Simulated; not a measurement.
# TaRu: a two-dimensional strain map

Aim: for TaRu, map the energy over biaxial and axial strain.

Computed with an electronic-structure code (DFT r2SCAN, scalar-relativistic, plane waves, PAW, unless a step's input says otherwise).

2 further runs of the same task are left out: 2 set aside as unsound or not needed. Runs told in other sessions of the task aren't counted.

## (1) The starting structure

Symmetry: Pm-3m, No. 221, cubic system. Conventional cell: a = 3.155 Å, b = 3.155 Å, c = 3.155 Å, α = 90.00°, β = 90.00°, γ = 90.00°. Ta (site symmetry m-3m) is surrounded by 8 Ru at 2.73 Å. Ru (site symmetry m-3m) is surrounded by 8 Ta at 2.73 Å.

Coordinates:

```xyz
2
Lattice="3.1549 0.0000 0.0000 0.0000 3.1549 0.0000 0.0000 0.0000 3.1549" Properties=species:S:1:pos:R:3 pbc="T T T"
Ta    1.5774    1.5774    1.5774
Ru    0.0000    0.0000    0.0000
```

It is the result of an earlier relaxation at this level (volume 15.70 Å³/atom; gap on the mesh: none (metal)).

## (2) The reference: the undisturbed cell on the scan's mesh

The input, input.yaml:

```yaml
crystal:
  lattice:
    - [3.1548630368, 0.0, 0.0]
    - [0.0, 3.1548630368, 0.0]
    - [0.0, 0.0, 3.1548630368]
  atoms:
    - { symbol: Ta, position: [0.5, 0.5, 0.5] }
    - { symbol: Ru, position: [0.0, 0.0, 0.0] }
basis:
  ecutwfc: 500
kpoints:
  mp_grid: { grid: [20, 20, 20] }
hamiltonian:
  xc: r2scan
scf:
  occupations: { method: gaussian, width: 0.15 }
output:
  forces: true
  stress: true
  eigenvalues: true
```

The run is started by

```sh
> dft run input.yaml --threads 2 --pin off --max-ram 5120MiB --backend cpu --events-out ev --progress --plain --runs-dir out
```

Output, shortened:

```text
Warning: RAYON_NUM_THREADS=2 ignored (pool sized by the plan → 2); use --threads N
[...]
Pseudopotentials: kind: paw
Pseudopotential: Ta, paw, valence charge 13, recommended cutoff 500 eV (meta_gga), Ta.paw
Pseudopotential: Ru, paw, valence charge 16, recommended cutoff 500 eV (meta_gga), Ru.paw
Functional definition: r2SCAN
[...]
Crystal: 2 atoms, lattice volume = 31.401 Å³
Basis set: ecut = 500 eV, 799 PW (Γ), exchange–correlation on 96×96×96 points (64 copies of the dense FFT grid, shifted against one another)
Bands: 19, of which v1, the nominal top of the filled ones, is band 15 counted from 1 (14 counted from 0)
Symmetry: 48 space group operations
Space group: Pm-3m (ITA 221), of the structure as read, at distance tolerance 3.2e-5 Å
k-points: 286 of 8000
[...]
SCF iter   1: F=—  HF=-15835.650022 eV  |F-HF|=—  |Δ(HF+E_count)|=         —  Δρ=1.01e-2  dr2=1.28e-2  dr2_τ=3.25e-2  ethr=1.77e-3  ⟨swp⟩=5.0  Hψ=23749  notcnv=0
[...]
SCF iter   7: F=-15835.670591 eV  HF=-15835.670591 eV  |F-HF|=1.53e-8  |Δ(HF+E_count)|=   4.34e-7  Δρ=1.55e-5  dr2=5.11e-8  dr2_τ=1.22e-8  ethr=3.45e-10  ⟨swp⟩=4.7  Hψ=23372  notcnv=0
the search or the solves at the SCF's close seem to have found levels that the self-consistency loop had missed (the run counts 1). By its estimate they hold under 1e-12 electrons; where the run keeps them, the occupations were computed again with them
[...]
SCF converged after 7 iterations
Free energy (F): -15835.670591 eV
[...]
E sigma→0 (E₀):  -15835.653220 eV
Entropy (-TS):   -0.034743 eV (-17.371 meV/atom)
Fermi energy:    21.853847 eV
[...]
--- Forces (eV/Å), atoms counted from 1 ---
  atom   1  Ta     0.00000000    -0.00000000     0.00000000
  atom   2  Ru     0.00000000     0.00000000     0.00000000
[...]
--- Stress (GPa, compression-positive) ---
        0.003379       0.000000       0.000000
        0.000000       0.003379      -0.000000
        0.000000      -0.000000       0.003379
  P = ⅓ Tr σ = 0.0034 GPa (0.034 kbar)
--- Band table (eV; the first three rows and the last of 286) ---
  k-point 0: bands = ["-53.6661", "-48.7536", "-22.8631", "-22.8631", "-22.8631", "-14.4334", "-14.4334", "-14.4334", "12.3805", "15.4521", "15.4521", "19.1946", "19.1946", "19.1946", "22.9199", "22.9199", "26.0982", "26.0982", "26.0982"]
[...]
```

It took 9.4 s on 2 threads of Arm Neoverse V2, shared host; peak memory 0.51 GiB.

Reference values: F = -15835.6706 eV; pressure 0.00 GPa; largest force 0.000 eV/Å; gap on the mesh none (metal).

## (3) Next: a two-dimensional strain map

The cell is strained by p along both x and y and by q along z, with fractional coordinates fixed.

## (4) At p = -0.030, q = -0.030

Edit input.yaml of step 2 so:

```diff
@@ -2,5 +2,5 @@
   lattice:
-    - [3.1548630368, 0.0, 0.0]
-    - [0.0, 3.1548630368, 0.0]
-    - [0.0, 0.0, 3.1548630368]
+    - [3.0602171457, 0.0, 0.0]
+    - [0.0, 3.0602171457, 0.0]
+    - [0.0, 0.0, 3.0602171457]
   atoms:
```

The run is started by

```sh
> dft run input.yaml --threads 2 --pin off --max-ram 5120MiB --backend cpu --events-out ev --progress --plain --runs-dir out
```

Output, shortened:

```text
Warning: RAYON_NUM_THREADS=2 ignored (pool sized by the plan → 2); use --threads N
[...]
[... 4 set-up lines as earlier in the session ...]
[...]
Crystal: 2 atoms, lattice volume = 28.659 Å³
Basis set: ecut = 500 eV, 739 PW (Γ), exchange–correlation on 96×96×96 points (64 copies of the dense FFT grid, shifted against one another)
Bands: 19, of which v1, the nominal top of the filled ones, is band 15 counted from 1 (14 counted from 0)
[... 1 set-up line as earlier in the session ...]
Space group: Pm-3m (ITA 221), of the structure as read, at distance tolerance 3.1e-5 Å
k-points: 286 of 8000
[...]
SCF iter   1: F=—  HF=-15835.402834 eV  |F-HF|=—  |Δ(HF+E_count)|=         —  Δρ=1.32e-2  dr2=3.11e-2  dr2_τ=4.37e-2  ethr=1.77e-3  ⟨swp⟩=5.1  Hψ=25089  notcnv=0
[...]
SCF iter   7: F=-15835.436344 eV  HF=-15835.436344 eV  |F-HF|=1.74e-8  |Δ(HF+E_count)|=   5.20e-7  Δρ=2.31e-5  dr2=9.10e-8  dr2_τ=4.04e-9  ethr=3.45e-10  ⟨swp⟩=3.9  Hψ=23948  notcnv=0
[...]
SCF converged after 7 iterations
Free energy (F): -15835.436344 eV
[...]
E sigma→0 (E₀):  -15835.421791 eV
Entropy (-TS):   -0.029106 eV (-14.553 meV/atom)
Fermi energy:    24.273897 eV
[...]
--- Forces (eV/Å), atoms counted from 1 ---
  atom   1  Ta     0.00000000    -0.00000000     0.00000000
  atom   2  Ru    -0.00000000     0.00000000    -0.00000000
[...]
--- Stress (GPa, compression-positive) ---
       29.641589       0.000000       0.000000
       -0.000000      29.641589       0.000000
        0.000000       0.000000      29.641589
  P = ⅓ Tr σ = 29.6416 GPa (296.416 kbar)
--- Band table (eV; the first three rows and the last of 286) ---
  k-point 0: bands = ["-51.4463", "-46.1319", "-20.6629", "-20.6629", "-20.6629", "-11.8319", "-11.8319", "-11.8319", "14.3141", "17.0108", "17.0108", "21.2876", "21.2876", "21.2876", "25.4147", "25.4147", "29.0610", "29.0610", "29.0610"]
[...]
```

Run time: 7.2 s. Hardware: 2 threads of Arm Neoverse V2, shared host; peak memory 0.5 GiB.

## (5) At p = -0.030, q = 0.000

Edit input.yaml of step 4 so:

```diff
@@ -4,3 +4,3 @@
     - [0.0, 3.0602171457, 0.0]
-    - [0.0, 0.0, 3.0602171457]
+    - [0.0, 0.0, 3.1548630368]
   atoms:
```

The run is started by

```sh
> dft run input.yaml --threads 2 --pin off --max-ram 5120MiB --backend cpu --events-out ev --progress --plain --runs-dir out
```

Output, shortened:

```text
Warning: RAYON_NUM_THREADS=2 ignored (pool sized by the plan → 2); use --threads N
[...]
[... 4 set-up lines as earlier in the session ...]
[...]
Crystal: 2 atoms, lattice volume = 29.545 Å³
Basis set: ecut = 500 eV, 747 PW (Γ), exchange–correlation on 96×96×96 points (64 copies of the dense FFT grid, shifted against one another)
Bands: 19, of which v1, the nominal top of the filled ones, is band 15 counted from 1 (14 counted from 0)
Symmetry: 16 space group operations
Space group: P4/mmm (ITA 123), of the structure as read, at distance tolerance 3.1e-5 Å
k-points: 726 of 8000
[...]
SCF converged after 8 iterations
Free energy (F): -15835.583791 eV
[...]
E sigma→0 (E₀):  -15835.570992 eV
Entropy (-TS):   -0.025598 eV (-12.799 meV/atom)
Fermi energy:    23.409580 eV
[...]
--- Forces (eV/Å), atoms counted from 1 ---
  atom   1  Ta     0.00000000    -0.00000000    -0.00000000
  atom   2  Ru    -0.00000000     0.00000000     0.00000000
[...]
--- Stress (GPa, compression-positive) ---
       16.234609      -0.000000       0.000000
       -0.000000      16.234609      -0.000000
        0.000000      -0.000000      23.284435
  P = ⅓ Tr σ = 18.5846 GPa (185.846 kbar)
--- Band table (eV; the first three rows and the last of 726) ---
  k-point 0: bands = ["-52.2030", "-47.0327", "-21.4119", "-21.4119", "-21.4105", "-12.7586", "-12.7073", "-12.7073", "13.6439", "16.4502", "16.5138", "20.4831", "20.4831", "20.7751", "24.2973", "24.8025", "28.0354", "28.0550", "28.0550"]
[...]
```

Wall time 25 s (2 threads of Arm Neoverse V2, shared host); peak memory 0.71 GiB.

## (6) At p = -0.030, q = 0.030

Edit input.yaml of step 5 so:

```diff
@@ -4,3 +4,3 @@
     - [0.0, 3.0602171457, 0.0]
-    - [0.0, 0.0, 3.1548630368]
+    - [0.0, 0.0, 3.2495089279]
   atoms:
```

The run is started by

```sh
> dft run input.yaml --threads 2 --pin off --max-ram 5120MiB --backend cpu --events-out ev --progress --plain --runs-dir out
```

Output, shortened:

```text
[...]
SCF converged after 8 iterations
Free energy (F): -15835.687513 eV
[...]
E sigma→0 (E₀):  -15835.676645 eV
Entropy (-TS):   -0.021735 eV (-10.868 meV/atom)
Fermi energy:    22.541708 eV
[...]
--- Forces (eV/Å), atoms counted from 1 ---
  atom   1  Ta     0.00000000    -0.00000000     0.00000000
  atom   2  Ru     0.00000000     0.00000000     0.00000000
[...]
--- Stress (GPa, compression-positive) ---
        6.724931       0.000000       0.000000
        0.000000       6.724931       0.000000
        0.000000       0.000000      13.800702
  P = ⅓ Tr σ = 9.0835 GPa (90.835 kbar)
--- Band table (eV; the first three rows and the last of 726) ---
  k-point 0: bands = ["-52.9218", "-47.8931", "-22.1228", "-22.1190", "-22.1190", "-13.6354", "-13.5425", "-13.5425", "13.0175", "15.9182", "16.0474", "19.7435", "19.7435", "20.2816", "23.2494", "24.1658", "27.0709", "27.1075", "27.1075"]
[...]
```

Run time: 21 s. Hardware: 2 threads of Arm Neoverse V2, shared host; peak memory 0.72 GiB.

## (7) p = 0.000, q = -0.030

Edit input.yaml of step 6 so:

```diff
@@ -2,5 +2,5 @@
   lattice:
-    - [3.0602171457, 0.0, 0.0]
-    - [0.0, 3.0602171457, 0.0]
-    - [0.0, 0.0, 3.2495089279]
+    - [3.1548630368, 0.0, 0.0]
+    - [0.0, 3.1548630368, 0.0]
+    - [0.0, 0.0, 3.0602171457]
   atoms:
@@ -20 +20,5 @@
   eigenvalues: true
+  write_density: true
+  write_potential: true
+  elf: true
+  volumetric_format: npy
```

The run is started by

```sh
> dft run input.yaml --threads 2 --pin off --max-ram 5120MiB --backend cpu --events-out ev --progress --plain --runs-dir out
```

Output, shortened:

```text
Warning: RAYON_NUM_THREADS=2 ignored (pool sized by the plan → 2); use --threads N
[...]
[... 4 set-up lines as earlier in the session ...]
[...]
Crystal: 2 atoms, lattice volume = 30.459 Å³
Basis set: ecut = 500 eV, 759 PW (Γ), exchange–correlation on 96×96×96 points (64 copies of the dense FFT grid, shifted against one another)
Bands: 19, of which v1, the nominal top of the filled ones, is band 15 counted from 1 (14 counted from 0)
[... 2 set-up lines as earlier in the session ...]
k-points: 726 of 8000
[...]
SCF converged after 8 iterations
Free energy (F): -15835.654889 eV
[...]
E sigma→0 (E₀):  -15835.640095 eV
Entropy (-TS):   -0.029588 eV (-14.794 meV/atom)
Fermi energy:    22.600264 eV
[...]
--- Forces (eV/Å), atoms counted from 1 ---
  atom   1  Ta     0.00000000     0.00000000     0.00000000
  atom   2  Ru    -0.00000000     0.00000000     0.00000000
[...]
--- Stress (GPa, compression-positive) ---
        9.699583       0.000000       0.000000
        0.000000       9.699583       0.000000
        0.000000       0.000000       6.914373
  P = ⅓ Tr σ = 8.7712 GPa (87.712 kbar)
--- Band table (eV; the first three rows and the last of 726) ---
  k-point 0: bands = ["-52.9397", "-47.9062", "-22.1497", "-22.1497", "-22.1263", "-13.6091", "-13.6091", "-13.5557", "12.9998", "15.9292", "15.9962", "19.6761", "19.9884", "19.9884", "23.4691", "23.9699", "27.0573", "27.0573", "27.0696"]
[...]
```

It took 29 s on 2 threads of Arm Neoverse V2, shared host; peak memory 0.71 GiB.

Density in a lattice plane of the grid's cell (edges 3.15 and 3.06 Å, at 0.000 of the third edge), which holds Ru.

Ten even steps from '0' (0.24 e/Å³) to '9' (10.06 e/Å³):
```
998753100000000000135789
887642100000000000124678
665431000000000000013456
433211000000000000011233
111100000000000000000111
000000000000000000000000
000000000000000000000000
000000000000000000000000
000000000000000000000000
000000000000000000000000
000000000000000000000000
000000000000000000000000
000000000000000000000000
000000000000000000000000
111100000000000000000111
433211000000000000011233
665431000000000000013456
887642100000000000124678
998753100000000000135789
999753100000000000135799
```
Columns run along the first of these edges and rows up along the second, over one cell in 24 and 20 even steps from the bottom left corner. Atoms in the plane (fractional): Ru at (0.00, 0.00).

ELF in the same plane.

Values, 12 rows by 12 columns:
```
0.42 0.58 0.63 0.39 0.21 0.30 0.40 0.30 0.21 0.39 0.63 0.58
0.61 0.63 0.56 0.33 0.26 0.36 0.44 0.36 0.26 0.33 0.56 0.63
0.42 0.41 0.34 0.27 0.33 0.42 0.46 0.42 0.33 0.27 0.34 0.41
0.19 0.21 0.25 0.33 0.40 0.43 0.43 0.43 0.40 0.33 0.25 0.21
0.26 0.29 0.36 0.43 0.44 0.41 0.38 0.41 0.44 0.43 0.36 0.29
0.41 0.43 0.46 0.48 0.45 0.39 0.35 0.39 0.45 0.48 0.46 0.43
0.26 0.29 0.36 0.43 0.44 0.41 0.38 0.41 0.44 0.43 0.36 0.29
0.19 0.21 0.25 0.33 0.40 0.43 0.43 0.43 0.40 0.33 0.25 0.21
0.42 0.41 0.34 0.27 0.33 0.42 0.46 0.42 0.33 0.27 0.34 0.41
0.61 0.63 0.56 0.33 0.26 0.36 0.44 0.36 0.26 0.33 0.56 0.63
0.42 0.58 0.63 0.39 0.21 0.30 0.40 0.30 0.21 0.39 0.63 0.58
0.14 0.42 0.61 0.40 0.19 0.27 0.38 0.27 0.19 0.40 0.61 0.42
```
Columns run along the first of these edges and rows up along the second, over one cell in 12 and 12 even steps from the bottom left corner. Atoms in the plane (fractional): Ru at (0.00, 0.00).

Both are smooth fields of the valence electrons: close to the nuclei they are not physical.

Outside the cores ELF peaks at 0.48 between the atoms, 1.7 Å from Ru.

(Part 1 of 2 ends here.)
